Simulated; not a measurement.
**W2N3: S on a N site**

Aim: put S on a N site into a supercell of W2N3, relax it, and see where its spin, its levels and any extra charge sit.

Method: DFT PBE, scalar-relativistic, plane waves, PAW.

## 1. The structure to begin with

The structure is monoclinic, space group Cm (No. 8). The conventional cell has a = 5.003 Å, b = 8.612 Å, c = 5.353 Å, α = 90.00°, β = 108.35°, γ = 90.00°. Around W (site symmetry 1) lie 6 N at 2.09 to 2.13 Å. Around W (site symmetry m) lie 6 N at 2.07 to 2.09 Å. Around W (site symmetry m) lie 6 N at 1.98 to 2.11 Å. Around N (site symmetry m) lie 4 W at 1.98 to 2.11 Å. Around N (site symmetry 1) lie 4 W at 2.01 to 2.13 Å. Around N (site symmetry 1) lie 4 W at 2.09 to 2.11 Å. N (site symmetry m) is surrounded by 4 W at 2.09 to 2.11 Å.

Coordinates:

```
W N
1.0
     7.50504   -4.30584    0.00000
     0.00000    8.61168    0.00000
    -3.36938    0.00000   10.16096
W N
24 36
Cartesian
  1.6751 2.8545 0.0461
  -0.0096 2.8545 5.1266
  4.1767 -1.4514 0.0461
  2.4921 -1.4514 5.1266
  6.6784 2.8545 0.0461
  4.9937 2.8545 5.1266
  -0.0446 0.0000 5.0006
  -1.7293 0.0000 10.0811
  2.4571 4.3058 5.0006
  0.7724 4.3058 10.0811
  4.9588 0.0000 5.0006
  3.2741 0.0000 10.0811
  1.6751 5.7572 0.0461
  -0.0096 5.7572 5.1266
  4.1767 1.4514 0.0461
  2.4921 1.4514 5.1266
  6.6784 -2.8545 0.0461
  4.9937 -2.8545 5.1266
  -0.8375 4.3058 2.6489
  -2.5222 4.3058 7.7294
  1.6641 0.0000 2.6489
  -0.0206 0.0000 7.7294
  4.1658 4.3058 2.6489
  2.4811 4.3058 7.7294
  0.7690 4.3058 3.8097
  -0.9157 4.3058 8.8902
  3.2707 0.0000 3.8097
  1.5860 0.0000 8.8902
  5.7724 4.3058 3.8097
  4.0877 4.3058 8.8902
  0.8503 1.4339 3.7958
  -0.8344 1.4339 8.8763
  3.3520 5.7397 3.7958
  1.6673 5.7397 8.8763
  5.8537 1.4338 3.7958
  4.1690 1.4338 8.8763
  0.8503 7.1778 3.7958
  -0.8344 7.1778 8.8763
  3.3520 2.8720 3.7958
  1.6673 2.8720 8.8763
  5.8537 -1.4339 3.7958
  4.1690 -1.4339 8.8763
  -0.0333 5.6678 1.2730
  -1.7180 5.6678 6.3535
  2.4684 1.3620 1.2730
  0.7837 1.3620 6.3535
  4.9701 -2.9439 1.2730
  3.2854 -2.9439 6.3535
  0.0559 0.0000 1.2850
  -1.6288 0.0000 6.3655
  2.5575 4.3058 1.2850
  0.8728 4.3058 6.3655
  5.0592 0.0000 1.2850
  3.3745 0.0000 6.3655
  -0.0333 2.9439 1.2730
  -1.7180 2.9439 6.3535
  2.4684 -1.3620 1.2730
  0.7837 -1.3620 6.3535
  4.9701 2.9439 1.2730
  3.2854 2.9439 6.3535
```

The runs take a perfect supercell of 60 atoms; the defect goes to fractional position (0.271, 0.635, 0.375).

## 2. The perfect supercell

The input, input.yaml:

```yaml
crystal:
  lattice:
    - [7.505041, -4.30584, 0.0]
    - [0.0, 8.611679, 0.0]
    - [-3.369379, 0.0, 10.160965]
  atoms:
    - { symbol: W, position: [0.225229, 0.444081, 0.004536] }
    - { symbol: W, position: [0.225229, 0.444081, 0.504536] }
    - { symbol: W, position: [0.558562, 0.110748, 0.004536] }
    - { symbol: W, position: [0.558562, 0.110748, 0.504536] }
    - { symbol: W, position: [0.891895, 0.777415, 0.004536] }
    - { symbol: W, position: [0.891895, 0.777415, 0.504536] }
    - { symbol: W, position: [0.215009, 0.107505, 0.492143] }
    - { symbol: W, position: [0.215009, 0.107505, 0.992143] }
    - { symbol: W, position: [0.548343, 0.774171, 0.492143] }
    - { symbol: W, position: [0.548343, 0.774171, 0.992143] }
    - { symbol: W, position: [0.881676, 0.440838, 0.492143] }
    - { symbol: W, position: [0.881676, 0.440838, 0.992143] }
    - { symbol: W, position: [0.225229, 0.781148, 0.004536] }
    - { symbol: W, position: [0.225229, 0.781148, 0.504536] }
    - { symbol: W, position: [0.558562, 0.447814, 0.004536] }
    - { symbol: W, position: [0.558562, 0.447814, 0.504536] }
    - { symbol: W, position: [0.891895, 0.114481, 0.004536] }
    - { symbol: W, position: [0.891895, 0.114481, 0.504536] }
    - { symbol: W, position: [0.005441, 0.50272, 0.260696] }
    - { symbol: W, position: [0.005441, 0.50272, 0.760696] }
    - { symbol: W, position: [0.338774, 0.169387, 0.260696] }
    - { symbol: W, position: [0.338774, 0.169387, 0.760696] }
    - { symbol: W, position: [0.672107, 0.836054, 0.260696] }
    - { symbol: W, position: [0.672107, 0.836054, 0.760696] }
    - { symbol: "N", position: [0.270791, 0.635395, 0.374932] }
    - { symbol: "N", position: [0.270791, 0.635395, 0.874932] }
    - { symbol: "N", position: [0.604124, 0.302062, 0.374932] }
    - { symbol: "N", position: [0.604124, 0.302062, 0.874932] }
    - { symbol: "N", position: [0.937457, 0.968729, 0.374932] }
    - { symbol: "N", position: [0.937457, 0.968729, 0.874932] }
    - { symbol: "N", position: [0.28101, 0.307006, 0.373566] }
    - { symbol: "N", position: [0.28101, 0.307006, 0.873566] }
    - { symbol: "N", position: [0.614343, 0.973673, 0.373566] }
    - { symbol: "N", position: [0.614343, 0.973673, 0.873566] }
    - { symbol: "N", position: [0.947677, 0.640339, 0.373566] }
    - { symbol: "N", position: [0.947677, 0.640339, 0.873566] }
    - { symbol: "N", position: [0.28101, 0.974004, 0.373566] }
    - { symbol: "N", position: [0.28101, 0.974004, 0.873566] }
    - { symbol: "N", position: [0.614343, 0.640671, 0.373566] }
    - { symbol: "N", position: [0.614343, 0.640671, 0.873566] }
    - { symbol: "N", position: [0.947677, 0.307337, 0.373566] }
    - { symbol: "N", position: [0.947677, 0.307337, 0.873566] }
    - { symbol: "N", position: [0.051811, 0.684059, 0.125281] }
    - { symbol: "N", position: [0.051811, 0.684059, 0.625281] }
    - { symbol: "N", position: [0.385144, 0.350726, 0.125281] }
    - { symbol: "N", position: [0.385144, 0.350726, 0.625281] }
    - { symbol: "N", position: [0.718478, 0.017393, 0.125281] }
    - { symbol: "N", position: [0.718478, 0.017393, 0.625281] }
    - { symbol: "N", position: [0.064218, 0.032109, 0.126464] }
    - { symbol: "N", position: [0.064218, 0.032109, 0.626464] }
    - { symbol: "N", position: [0.397551, 0.698775, 0.126464] }
    - { symbol: "N", position: [0.397551, 0.698775, 0.626464] }
    - { symbol: "N", position: [0.730884, 0.365442, 0.126464] }
    - { symbol: "N", position: [0.730884, 0.365442, 0.626464] }
    - { symbol: "N", position: [0.051811, 0.367752, 0.125281] }
    - { symbol: "N", position: [0.051811, 0.367752, 0.625281] }
    - { symbol: "N", position: [0.385144, 0.034418, 0.125281] }
    - { symbol: "N", position: [0.385144, 0.034418, 0.625281] }
    - { symbol: "N", position: [0.718478, 0.701085, 0.125281] }
    - { symbol: "N", position: [0.718478, 0.701085, 0.625281] }
basis:
  ecutwfc: 420
  fft_grid_basis: typed
kpoints:
  mp_grid: { grid: [2, 2, 1] }
hamiltonian:
  xc: pbe
  pseudopotentials: { kind: paw }
scf:
  occupations: { method: gaussian, width: 0.05 }
output:
  forces: true
  stress: false
  eigenvalues: true
  bader: false
  write_density: true
  volumetric_format: npy
```

Started as:

```sh
$ dft run input.yaml --threads 8 --pin off --max-ram 16384MiB --backend cpu --events-out ev --progress --plain --runs-dir out
```

What it wrote, cut to the lines that bear on the results:

```text
Warning: the atoms were moved onto the symmetric positions of the space group found under crystal.symmetry.tolerance 1.0e-5 (fractional; no operation is sought that the atoms, as they stand in a round, miss by more than twice it, and no atom is moved by as much as it), and the run uses [...]
Warning: RAYON_NUM_THREADS=8 ignored (pool sized by the plan → 8); use --threads N
[...]
Pseudopotentials: kind: paw
Pseudopotential: W, paw, valence charge 14, recommended cutoff 420 eV (normal), W.paw
Pseudopotential: N, paw, valence charge 5, recommended cutoff 420 eV (normal), N.paw
Functional definition: PBE
[...]
Crystal: 60 atoms, lattice volume = 656.713 Å³
Basis set: ecut = 420 eV, 12829 PW (Γ), exchange–correlation on 120×120×144 points (8 copies of the dense FFT grid, shifted against one another)
[...]
SCF iter  11: F=-263086.502547 eV  HF=-263086.502547 eV  |F-HF|=6.40e-10  |Δ(HF+E_count)|=   1.04e-8  Δρ=1.30e-6  dr2=1.25e-8  ethr=1.94e-11  ⟨swp⟩=12.3  Hψ=3469  notcnv=0
[...]
SCF converged after 11 iterations
Free energy (F): -263086.502547 eV
[...]
E sigma→0 (E₀):  -263086.502544 eV
Entropy (-TS):   -0.000007 eV (-0.000 meV/atom)
Fermi energy:    16.770488 eV
[...]
--- Forces (eV/Å), atoms counted from 1 ---
  atom   1  W      0.03280236     0.02398866    -0.12880119
  atom   2  W      0.03280236     0.02398866    -0.12880119
  atom   3  W      0.03280236     0.02398866    -0.12880119
  atom   4  W      0.03280236     0.02398866    -0.12880119
  atom   5  W      0.03280236     0.02398866    -0.12880119
  atom   6  W      0.03280236     0.02398866    -0.12880119
  atom   7  W     -0.06624355     0.00000000    -0.14347563
  atom   8  W     -0.06624355     0.00000000    -0.14347563
[...]
--- Band table (eV) ---
[...]
```

Wall time 12 s (8 threads of Arm Neoverse V2, shared host); peak memory 2.9 GiB.

## 3. Relaxing the defect cell


The input, input.yaml:

```yaml
crystal:
  lattice:
    - [7.505041, -4.30584, 0.0]
    - [0.0, 8.611679, 0.0]
    - [-3.369379, 0.0, 10.160965]
  atoms:
    - { symbol: W, position: [0.225229, 0.444081, 0.004536] }
    - { symbol: W, position: [0.2238151022, 0.4427159044, 0.5058645093], spin: 0.5 }
    - { symbol: W, position: [0.558562, 0.110748, 0.004536] }
    - { symbol: W, position: [0.558562, 0.110748, 0.504536] }
    - { symbol: W, position: [0.891895, 0.777415, 0.004536] }
    - { symbol: W, position: [0.891895, 0.777415, 0.504536] }
    - { symbol: W, position: [0.215009, 0.107505, 0.492143] }
    - { symbol: W, position: [0.215009, 0.107505, 0.992143] }
    - { symbol: W, position: [0.5487611507, 0.7719301597, 0.4962748395], spin: 0.5 }
    - { symbol: W, position: [0.548343, 0.774171, 0.992143] }
    - { symbol: W, position: [0.881676, 0.440838, 0.492143] }
    - { symbol: W, position: [0.881676, 0.440838, 0.992143] }
    - { symbol: W, position: [0.225229, 0.781148, 0.004536] }
    - { symbol: W, position: [0.2215940999, 0.7777275092, 0.5068204535], spin: 0.5 }
    - { symbol: W, position: [0.558562, 0.447814, 0.004536] }
    - { symbol: W, position: [0.558562, 0.447814, 0.504536] }
    - { symbol: W, position: [0.891895, 0.114481, 0.004536] }
    - { symbol: W, position: [0.891895, 0.114481, 0.504536] }
    - { symbol: W, position: [0.0075777517, 0.500945957, 0.2578253855], spin: 0.5 }
    - { symbol: W, position: [0.005441, 0.50272, 0.760696] }
    - { symbol: W, position: [0.338774, 0.169387, 0.260696] }
    - { symbol: W, position: [0.338774, 0.169387, 0.760696] }
    - { symbol: W, position: [0.672107, 0.836054, 0.260696] }
    - { symbol: W, position: [0.672107, 0.836054, 0.760696] }
    - { symbol: S, position: [0.2835061997, 0.645710813, 0.3753644137], spin: 0.5 }
    - { symbol: "N", position: [0.270791, 0.635395, 0.874932] }
    - { symbol: "N", position: [0.604124, 0.302062, 0.374932] }
    - { symbol: "N", position: [0.604124, 0.302062, 0.874932] }
    - { symbol: "N", position: [0.937457, 0.968729, 0.374932] }
    - { symbol: "N", position: [0.937457, 0.968729, 0.874932] }
    - { symbol: "N", position: [0.2822836215, 0.311905695, 0.3736812941] }
    - { symbol: "N", position: [0.28101, 0.307006, 0.873566] }
    - { symbol: "N", position: [0.6150514607, 0.9719762595, 0.3761008803] }
    - { symbol: "N", position: [0.614343, 0.973673, 0.873566] }
    - { symbol: "N", position: [0.9458618962, 0.6390364029, 0.3729600245] }
    - { symbol: "N", position: [0.947677, 0.640339, 0.873566] }
    - { symbol: "N", position: [0.2677251893, 0.9656385502, 0.3723775778] }
    - { symbol: "N", position: [0.28101, 0.974004, 0.873566] }
    - { symbol: "N", position: [0.6146430584, 0.6431164184, 0.3744307351] }
    - { symbol: "N", position: [0.614343, 0.640671, 0.873566] }
    - { symbol: "N", position: [0.9488356776, 0.3101199361, 0.3737085003] }
    - { symbol: "N", position: [0.947677, 0.307337, 0.873566] }
    - { symbol: "N", position: [0.0452498008, 0.6831134865, 0.1276230834] }
    - { symbol: "N", position: [0.051811, 0.684059, 0.625281] }
    - { symbol: "N", position: [0.385144, 0.350726, 0.125281] }
    - { symbol: "N", position: [0.385144, 0.350726, 0.625281] }
    - { symbol: "N", position: [0.718478, 0.017393, 0.125281] }
    - { symbol: "N", position: [0.718478, 0.017393, 0.625281] }
    - { symbol: "N", position: [0.064218, 0.032109, 0.126464] }
    - { symbol: "N", position: [0.064218, 0.032109, 0.626464] }
    - { symbol: "N", position: [0.3935993756, 0.6962032563, 0.1227663096] }
    - { symbol: "N", position: [0.403952915, 0.7043318398, 0.6279904814] }
    - { symbol: "N", position: [0.730884, 0.365442, 0.126464] }
    - { symbol: "N", position: [0.730884, 0.365442, 0.626464] }
    - { symbol: "N", position: [0.0519313628, 0.3638233113, 0.1237584236] }
    - { symbol: "N", position: [0.051811, 0.367752, 0.625281] }
    - { symbol: "N", position: [0.385144, 0.034418, 0.125281] }
    - { symbol: "N", position: [0.385144, 0.034418, 0.625281] }
    - { symbol: "N", position: [0.718478, 0.701085, 0.125281] }
    - { symbol: "N", position: [0.718478, 0.701085, 0.625281] }
magnetization:
  spin_polarized: true
basis:
  ecutwfc: 420
  fft_grid_basis: typed
kpoints:
  mp_grid: { grid: [2, 2, 1] }
hamiltonian:
  xc: pbe
  pseudopotentials: { kind: paw }
scf:
  occupations: { method: gaussian, width: 0.05 }
output:
  forces: true
  stress: false
  eigenvalues: false
  bader: false
  write_density: false
  volumetric_format: npy
  populations: true
relax:
  adjacent_minimum: "off"
  max_steps: 30
  f_tol: 0.05
```

Started as:

```sh
$ dft run input.yaml --threads 8 --pin off --max-ram 16384MiB --backend cpu --events-out ev --progress --plain --runs-dir out
```

What it wrote:

```text
settings of this run that can trade accuracy for cost: output.eigenvalues: false. Do not mix this run's numbers with those of runs without the same settings; the input reference describes each key
Warning: RAYON_NUM_THREADS=8 ignored (pool sized by the plan → 8); use --threads N
Engine: dft, aarch64-unknown-linux-gnu
Pseudopotentials: kind: paw
Pseudopotential: W, paw, valence charge 14, recommended cutoff 420 eV (normal), W.paw
Pseudopotential: S, paw, valence charge 6, recommended cutoff 420 eV (normal), S.paw
Pseudopotential: N, paw, valence charge 5, recommended cutoff 420 eV (normal), N.paw
Functional definition: PBE
  parameter kappa = 0.804
  parameter beta = 0.06672455060314922
  exchange = pbe_x(kappa = kappa, mu = beta*pi^2/3)
  correlation = pbe_c(beta = beta)
Crystal: 60 atoms, lattice volume = 656.713 Å³
Basis set: ecut = 420 eV, 12829 PW (Γ), exchange–correlation on 120×120×144 points (8 copies of the dense FFT grid, shifted against one another)
Bands: 320, of which v1, the nominal top of the filled ones, is band 259 counted from 1 (258 counted from 0)
Symmetry: 1 space group operations
Space group: P1 (ITA 1), of the structure as read, at distance tolerance 8.7e-5 Å
Magnetic group: BNS 1.1 (UNI 1), of the structure as read, at distance tolerance 8.7e-5 Å
k-points: 4
Non-local potential: W, projectors of the file, l = 0: 3, l = 1: 2, l = 2: 2, l = 3: 1
Non-local potential: S, projectors of the file, l = 0: 2, l = 1: 2, l = 2: 2
Non-local potential: N, projectors of the file, l = 0: 2, l = 1: 2, l = 2: 1
PAW form: soft (Blöchl's): semilocal exchange-correlation on the pseudo side does not see the compensation charge
PAW one-centre angular grid: W, 590 points (default); XC on 64 Gauss nodes
PAW one-centre angular grid: S, 110 points (default); XC on 64 Gauss nodes
PAW one-centre angular grid: N, 110 points (default); XC on 64 Gauss nodes
Initial density: superposition of atomic densities (chi_scale 0.1, normalization cell, long waves kept (reshape's long-wave potential 0.02 eV rms))
Starting moments: Σ|m| = 2.5 μB on 5 of 60 sites
Initial wavefunctions: pseudopotential atomic-orbital guess
Functional: x = pbe(κ = 0.804, μ = 0.2195149727645171), c = pbe(β = 0.06672455060314922)
SCF iter   1: F=—  HF=-263644.193238 eV  |F-HF|=—  |Δ(HF+E_count)|=         —  Δρ=7.99e-2 (↑7.99e-2 ↓7.95e-2)  dr2=2.04e2  dr2_m=1.38e-1  M=0.504 μB ∫|m|=1.066 μB  β_m=0.30  ethr=3.10e-3  ⟨swp⟩=7.0  Hψ=9563  notcnv=0  defer=108
Mixer restart at iter 1: flushing history
preconditioner: auto → Resta (q_TF=auto, 2.622 Å⁻¹)  ε∞=6.8  [insulator: Δε(μ)=0.076 eV  Ē_g=10.866 eV  σ=0.050 eV  W_gap=0.72  n_scr=208 (ndim 8)  ℏωp=26.1 eV  f_vac=0.001  D(μ)=5.31/eV (n_scr^D=18)  ε∞_Penn≈6.8]
spin=Collinear: Resta preconditioning applied to the charge; magnetization (m = ρ↑ − ρ↓) channel mixes plain (no charge-response kernel on spin).
SCF iter   2: F=—  HF=-263604.002599 eV  |F-HF|=—  |Δ(HF+E_count)|=    4.02e1  Δρ=3.37e-2 (↑3.37e-2 ↓3.31e-2)  dr2=3.31e1  dr2_m=7.57e-2  M=0.610 μB ∫|m|=0.975 μB  β_m=0.39  ethr=3.10e-3  ⟨swp⟩=3.0  Hψ=4388  notcnv=0  defer=418
preconditioner: auto → Kerker (q_TF=auto, 2.622 Å⁻¹)  [metal: Δε(μ)=0.002 eV  Ē_g=10.137 eV  σ=0.050 eV  W_gap=0.02  n_scr=208 (ndim 8)  ℏωp=26.1 eV  f_vac=0.003  D(μ)=11.72/eV (n_scr^D=70)]
spin=Collinear: Kerker preconditioning applied to the charge; magnetization (m = ρ↑ − ρ↓) channel mixes plain (no charge-response kernel on spin).
SCF iter   3: F=—  HF=-263598.748834 eV  |F-HF|=—  |Δ(HF+E_count)|=    5.25e0  Δρ=1.54e-2 (↑1.54e-2 ↓1.52e-2)  dr2=4.51e0  dr2_m=2.85e-2  M=0.405 μB ∫|m|=0.753 μB  β_m=0.69  ethr=3.10e-3  ⟨swp⟩=3.8  Hψ=4308  notcnv=0  defer=402
SCF iter   4: F=—  HF=-263599.365382 eV  |F-HF|=—  |Δ(HF+E_count)|=   6.17e-1  Δρ=5.74e-3 (↑5.74e-3 ↓5.48e-3)  dr2=1.64e0  dr2_m=3.02e-3  M=0.309 μB ∫|m|=0.450 μB  β_m=0.68  ethr=8.72e-4  ⟨swp⟩=2.9  Hψ=3700  notcnv=0  defer=402
[... 143 lines left out ...]
    - { symbol: N, position: [0.9425427304267349, 0.6391485340837052, 0.8715456645736749] }
    - { symbol: N, position: [0.2836105629478971, 0.9747494744943113, 0.37509801458759545] }
    - { symbol: N, position: [0.27465487396100063, 0.9693864778150604, 0.872960909773244] }
    - { symbol: N, position: [0.6243715794500062, 0.643908335740416, 0.3778160549574566] }
    - { symbol: N, position: [0.6080199996556722, 0.6374013829172127, 0.8731386966347007] }
    - { symbol: N, position: [0.9468864147348575, 0.30497296127269535, 0.37551267413627604] }
    - { symbol: N, position: [0.9425343588469994, 0.303418738250926, 0.8715441384073885] }
    - { symbol: N, position: [0.040967696267874124, 0.6782105386588009, 0.12157557929631112] }
    - { symbol: N, position: [0.05821582590287738, 0.686001424474098, 0.626946479298561] }
    - { symbol: N, position: [0.38266589172871185, 0.35025149426707175, 0.12526651145712991] }
    - { symbol: N, position: [0.38913158518757157, 0.3538030864142295, 0.6273224928987049] }
    - { symbol: N, position: [0.7158328525821162, 0.016703335701417434, 0.1255867703899839] }
    - { symbol: N, position: [0.7290439910259605, 0.02573584316552391, 0.6310656518348601] }
    - { symbol: N, position: [0.0619677790900186, 0.03100490053334557, 0.12742201640328535] }
    - { symbol: N, position: [0.06771738857138615, 0.03387894257971659, 0.6279342014018565] }
    - { symbol: N, position: [0.3949627800095742, 0.6975071111336597, 0.12881310385911343] }
    - { symbol: N, position: [0.40257354162202247, 0.701306305739686, 0.6245728262196937] }
    - { symbol: N, position: [0.7155783610030494, 0.35781166402830056, 0.12322367302792127] }
    - { symbol: N, position: [0.7335483911606997, 0.3667962068287327, 0.6280189632398642] }
    - { symbol: N, position: [0.040962952468588984, 0.36279222884511325, 0.12157845854478828] }
    - { symbol: N, position: [0.05821226055981871, 0.37225164464527416, 0.6269491326060771] }
    - { symbol: N, position: [0.3826662373105111, 0.032450628487026206, 0.12526626478802005] }
    - { symbol: N, position: [0.3891353895528812, 0.03537036677268293, 0.6273259287275117] }
    - { symbol: N, position: [0.7158341869802773, 0.6991715842661176, 0.12558929378094325] }
    - { symbol: N, position: [0.7290456984026306, 0.7033493168309918, 0.6310667730399058] }
--- Löwdin populations: 60 sites ---
  site symbol       q [e]    m [muB]
     0      W     13.0042     0.0000
     1      W     13.0979     0.0000
     2      W     13.0094     0.0000
     3      W     13.0026     0.0000
     4      W     13.0052     0.0000
     5      W     12.9972     0.0000
     6      W     13.0379     0.0000
     7      W     13.0290     0.0000
     8      W     13.1827     0.0001
     9      W     13.0303    -0.0000
    10      W     13.0436     0.0000
    11      W     13.0354     0.0000
    12      W     13.0041     0.0000
    13      W     13.0978     0.0000
    14      W     13.0093     0.0000
    15      W     13.0026     0.0000
    16      W     13.0052     0.0000
    17      W     12.9971     0.0000
    18      W     12.7762     0.0007
    19      W     12.6332     0.0000
    20      W     12.6316     0.0002
    21      W     12.6426     0.0002
    22      W     12.6296     0.0003
    23      W     12.6530     0.0001
    24      S      5.8952     0.0001
    25      N      5.6137     0.0000
    26      N      5.6319     0.0000
    27      N      5.6135     0.0000
    28      N      5.6128     0.0000
    29      N      5.6084     0.0000
    30      N      5.6298    -0.0000
    31      N      5.6256     0.0000
    32      N      5.6346     0.0000
    33      N      5.6188     0.0000
    34      N      5.6269    -0.0000
    35      N      5.6166    -0.0000
    36      N      5.6298    -0.0000
    37      N      5.6256     0.0000
    38      N      5.6346     0.0000
    39      N      5.6188     0.0000
    40      N      5.6268    -0.0000
    41      N      5.6166    -0.0000
    42      N      5.6864    -0.0000
    43      N      5.6760     0.0000
    44      N      5.6808    -0.0000
    45      N      5.6702     0.0000
    46      N      5.6807     0.0000
    47      N      5.6725     0.0000
    48      N      5.6880     0.0000
    49      N      5.6784     0.0000
    50      N      5.7155     0.0000
    51      N      5.6807     0.0000
    52      N      5.6303     0.0000
    53      N      5.6764    -0.0000
    54      N      5.6864    -0.0000
    55      N      5.6759     0.0000
    56      N      5.6808    -0.0000
    57      N      5.6702     0.0000
    58      N      5.6807     0.0000
    59      N      5.6725     0.0000
  spilling = 0.005338 (of n_electrons = 517.000000)
settings of this run that can trade accuracy for cost: output.eigenvalues: false. Do not mix this run's numbers with those of runs without the same settings; the input reference describes each key
```

It took 4.1 min on 8 threads of Arm Neoverse V2, shared host; peak memory 6.1 GiB.

```
step  energy from step 1 (eV)  largest force component (eV/Å)
   1                    0.000                           8.524
   2                   -2.724                           2.366
   3                   -3.253                           1.189
   4                   -3.369                           0.400
   5                   -3.386                           0.127
   6                   -3.389                           0.055
   7                   -3.389                           0.007
```

(Part 1 of 3 ends here.)
